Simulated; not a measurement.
**[CrO3Cl]- (CrClO₃−): one molecule under many settings**

Aim: run [CrO3Cl]- (CrClO₃−) under a spread of inputs, and see what each costs and gives.

Method: the settings change from run to run; program: unnamed code, Gaussian basis.

## (1) The relaxed structure

The structure was relaxed beforehand with PBE0-D4/def2-SVPD.

5 atoms, charge -1, spin multiplicity 1.

Atoms are counted from 1 here; the program's logs count them from 0.

Bond lengths: Cr1–O2 1.575 Å, Cr1–O3 1.575 Å, Cr1–O4 1.575 Å, Cr1–Cl5 2.242 Å. Angles: O2–Cr1–O3 111.3°, O2–Cr1–O4 111.3°, O2–Cr1–Cl5 107.5°, O3–Cr1–O4 111.3°, O3–Cr1–Cl5 107.5°, O4–Cr1–Cl5 107.5°.

## (2) HSE06/def2-TZVPD

Options: D3(BJ) with three-body dispersion.

in.yaml reads:

```yaml
crystal:
  periodic: [false, false, false]
  atoms:
    - {symbol: Cr, position_ang: [0.077299, 0.133266, 0.055566]}
    - {symbol: O, position_ang: [0.061669, 0.069999, 1.629158]}
    - {symbol: O, position_ang: [1.548711, 0.096237, -0.504804]}
    - {symbol: O, position_ang: [-0.706443, 1.392064, -0.475107]}
    - {symbol: Cl, position_ang: [-0.981237, -1.691556, -0.704793]}
basis:
  gaussian: {orbitals: def2-TZVPD}
total_charge: -1
hamiltonian: {xc: {name: HSE06}, dispersion: d3bjatm}
output: {forces: true}
```

Launch:

```bash
$ dft run in.yaml --threads 4 --pin off --events-out ev --progress --plain --max-ram 3916MiB
```

Standard output, cut to the lines that bear on the results:

```text
Functional definition: HSE06
  name "HSE06"
  cite "Heyd, Scuseria & Ernzerhof, J. Chem. Phys. 118, 8207 (2003) doi:10.1063/1.1564060"
  cite "Krukau, Vydrov, Izmaylov & Scuseria, J. Chem. Phys. 125, 224106 (2006) doi:10.1063/1.2404663"
  cite "Heyd & Scuseria, J. Chem. Phys. 120, 7274 (2004) doi:10.1063/1.1668634"
  cite "Ernzerhof & Perdew, J. Chem. Phys. 109, 3313 (1998) doi:10.1063/1.476928"
  cite "Perdew, Burke & Ernzerhof, Phys. Rev. Lett. 77, 3865 (1996) doi:10.1103/PhysRevLett.77.3865"
  parent pbe
[...]
  # The whole range is PBE's own exchange, as in plane waves. The composition of these papers is wPBEh.
[...]
1356 factors; their error is unknown
85 factors; integrals over basis functions are off by at most 2.0e-5 eV
[...]
mean field -47075.76777057 eV, -1730.0025564672 hartree, gradient 2.1e-5 eV, S^2 0.000000; 0 other end points of the search recorded, 0 dependent functions left out
[...]
reference -47075.76783444 eV, -1730.0025588141 hartree; 33, 33 occupied and 181, 181 virtual orbitals, 1356 factors
Total energy: -47075.86521428 eV, -1730.0061374574 hartree
Atom 0 at     0.077299     0.133266     0.055566 Å, force    -0.256970    -0.443144    -0.185260 eV/Å
Atom 1 at     0.061669     0.069999     1.629158 Å, force    -0.006778    -0.021188     0.410854 eV/Å
Atom 2 at     1.548711     0.096237    -0.504804 Å, force     0.383203    -0.013993    -0.148624 eV/Å
Atom 3 at    -0.706443     1.392064    -0.475107 Å, force    -0.207974     0.325671    -0.140861 eV/Å
Atom 4 at    -0.981237    -1.691556    -0.704793 Å, force     0.088519     0.152654     0.063891 eV/Å
Dipole moment:    -0.062356    -0.107491    -0.044766 e Å
```

Wall time 5.5 s (4 threads of Arm Neoverse V1, shared host); peak memory 0.68 GiB.

Largest force 0.545 eV/Å.

## (3) HSE06/cc-pVTZ

Set apart from the defaults: atoms shaken by 0.03 Å, D4 dispersion.

in.yaml reads:

```yaml
crystal:
  periodic: [false, false, false]
  atoms:
    - {symbol: Cr, position_ang: [0.044796, 0.158356, 0.068111]}
    - {symbol: O, position_ang: [0.045831, 0.066711, 1.582482]}
    - {symbol: O, position_ang: [1.579649, 0.069828, -0.491047]}
    - {symbol: O, position_ang: [-0.700779, 1.396263, -0.455684]}
    - {symbol: Cl, position_ang: [-1.013910, -1.734472, -0.725808]}
basis:
  gaussian: {orbitals: cc-pVTZ}
total_charge: -1
hamiltonian: {xc: {name: HSE06}, dispersion: d4}
scf: {omitted_lower_state_checks: [starts]}
```

Same command.

Standard output, cut to the lines that bear on the results:

```text
Functional definition: HSE06
  name "HSE06"
  cite "Heyd, Scuseria & Ernzerhof, J. Chem. Phys. 118, 8207 (2003) doi:10.1063/1.1564060"
  cite "Krukau, Vydrov, Izmaylov & Scuseria, J. Chem. Phys. 125, 224106 (2006) doi:10.1063/1.2404663"
  cite "Heyd & Scuseria, J. Chem. Phys. 120, 7274 (2004) doi:10.1063/1.1668634"
  cite "Ernzerhof & Perdew, J. Chem. Phys. 109, 3313 (1998) doi:10.1063/1.476928"
  cite "Perdew, Burke & Ernzerhof, Phys. Rev. Lett. 77, 3865 (1996) doi:10.1103/PhysRevLett.77.3865"
  parent pbe
[...]
  # The whole range is PBE's own exchange, as in plane waves. The composition of these papers is wPBEh.
[...]
1399 factors; their error is unknown
82 factors; integrals over basis functions are off by at most 1.5e-6 eV
[...]
mean field -47076.02919148 eV, -1730.0121635081 hartree, gradient 7.0e-5 eV, S^2 0.000000; 0 other end points of the search recorded, 0 dependent functions left out
reference -47076.02926020 eV, -1730.0121660338 hartree; 33, 33 occupied and 159, 159 virtual orbitals, 1399 factors
Total energy: -47076.17211961 eV, -1730.0174160202 hartree
Checks for a lower state left out: starts
```

Wall time 3.8 s (4 threads of Arm Neoverse V1, shared host).

## (4) wB97/6-31G*

in.yaml reads:

```yaml
crystal:
  periodic: [false, false, false]
  atoms:
    - {symbol: Cr, position_ang: [0.077299, 0.133266, 0.055566]}
    - {symbol: O, position_ang: [0.061669, 0.069999, 1.629158]}
    - {symbol: O, position_ang: [1.548711, 0.096237, -0.504804]}
    - {symbol: O, position_ang: [-0.706443, 1.392064, -0.475107]}
    - {symbol: Cl, position_ang: [-0.981237, -1.691556, -0.704793]}
basis:
  gaussian: {orbitals: "6-31G*"}
total_charge: -1
hamiltonian: {xc: {name: wB97}}
scf: {omitted_lower_state_checks: [starts]}
output: {forces: true}
```

Launched as before.

Standard output, cut to the lines that bear on the results:

```text
Functional definition: wB97
  name "wB97"
  cite "Chai & Head-Gordon, J. Chem. Phys. 128, 084106 (2008) doi:10.1063/1.2834918"
  cite "Becke, J. Chem. Phys. 107, 8554 (1997) doi:10.1063/1.475007"
[...]
  # The coefficients of nought are those of the uniform gas.
[...]
      + integral(e_c_pw_opposite_spin*poly(b97_u_opposite, 1, cos1, cos2, cos3, cos4))
[...]
1001 factors; their error is unknown
270 factors; integrals over basis functions are off by at most 3.8e-5 eV
[...]
mean field -47086.44954348 eV, -1730.3951043810 hartree, gradient 4.1e-5 eV, S^2 0.000000; 0 other end points of the search recorded, 0 dependent functions left out
[...]
reference -47086.44952546 eV, -1730.3951037189 hartree; 33, 33 occupied and 67, 67 virtual orbitals, 1001 factors
Total energy: -47086.44952546 eV, -1730.3951037189 hartree
Atom 0 at     0.077299     0.133266     0.055566 Å, force     0.151620     0.261189     0.108071 eV/Å
Atom 1 at     0.061669     0.069999     1.629158 Å, force     0.009375     0.025814    -0.413267 eV/Å
Atom 2 at     1.548711     0.096237    -0.504804 Å, force    -0.384763     0.019217     0.152587 eV/Å
Atom 3 at    -0.706443     1.392064    -0.475107 Å, force     0.213239    -0.324429     0.144687 eV/Å
Atom 4 at    -0.981237    -1.691556    -0.704793 Å, force     0.010529     0.018210     0.007921 eV/Å
Dipole moment:    -0.001457    -0.002504    -0.001012 e Å
Checks for a lower state left out: starts
```

It took 3.5 s on 4 threads of Arm Neoverse V1, shared host.

Largest force 0.414 eV/Å.

## (5) PBE0/def2-TZVP

This run has a grid of angular degree 11, a point charge of -1.00 e beside it, D3(BJ) dispersion.

in.yaml: that of step 4 with these lines changed.

```diff
@@ -9,6 +9,5 @@
 basis:
-  gaussian: {orbitals: "6-31G*"}
+  gaussian: {orbitals: def2-TZVP, final_grid: {core_spheres: 5, valence_spheres: 4, degree: 11}, point_charges: [{charge: -1.00, position_ang: [4.514, 0.974, 0.127]}]}
 total_charge: -1
-hamiltonian: {xc: {name: wB97}}
-scf: {omitted_lower_state_checks: [starts]}
+hamiltonian: {xc: {name: PBE0}, dispersion: d3bj}
 output: {forces: true}
```

Launched as before.

Standard output, cut to the lines that bear on the results:

```text
Functional definition: PBE0
  name "PBE0"
  cite "Adamo & Barone, J. Chem. Phys. 110, 6158 (1999) doi:10.1063/1.478522"
  cite "Perdew, Burke & Ernzerhof, Phys. Rev. Lett. 77, 3865 (1996) doi:10.1103/PhysRevLett.77.3865"
  parent pbe
[...]
1210 factors; their error is unknown
[...]
mean field -47073.31324766 eV, -1729.9123544137 hartree, gradient 1.7e-5 eV, S^2 0.000000; 0 other end points of the search recorded, 0 dependent functions left out
[...]
reference -47073.31328610 eV, -1729.9123558264 hartree; 33, 33 occupied and 142, 142 virtual orbitals, 1210 factors
Total energy: -47073.43188970 eV, -1729.9167144285 hartree
Atom 0 at     0.077299     0.133266     0.055566 Å, force     1.151351    -0.451851    -0.388727 eV/Å
Atom 1 at     0.061669     0.069999     1.629158 Å, force    -0.110529    -0.103971     0.703740 eV/Å
Atom 2 at     1.548711     0.096237    -0.504804 Å, force    -0.929137    -0.107065     0.117327 eV/Å
Atom 3 at    -0.706443     1.392064    -0.475107 Å, force    -0.510982     0.688313    -0.387038 eV/Å
Atom 4 at    -0.981237    -1.691556    -0.704793 Å, force    -0.138592    -0.165867    -0.090573 eV/Å
Dipole moment:     0.321412    -0.049024    -0.073403 e Å
```

Wall time 3.1 s (4 threads of Arm Neoverse V1, shared host).

Largest force 1.296 eV/Å.

## (6) All runs side by side

```csv
level,charge,multiplicity,geometry,functions,energy (eV),time
HSE06/def2-TZVPD,-1,1,relaxed,214,-47075.865,5.5 s
HSE06/cc-pVTZ,-1,1,shaken,192,-47076.172,3.8 s
wB97/6-31G*,-1,1,relaxed,100,-47086.450,3.5 s
PBE0/def2-TZVP,-1,1,"relaxed, point charge",175,-47073.432,3.1 s
```

## (7) Results

```
                                         quantity                    value
                                             runs                        4
                                         quickest    PBE0/def2-TZVP, 3.1 s
                                          slowest  HSE06/def2-TZVPD, 5.5 s
spread of total energies, same state and geometry                  10.6 eV
```

In words: The times lie within a factor of two. Total energies at one charge and spin differ by 11 eV between levels, so only differences within one level mean anything. At the PBE0-D4/def2-SVPD geometry and in the same state, the sound runs without point charges leave forces up to 0.54 eV/Å (HSE06/def2-TZVPD).
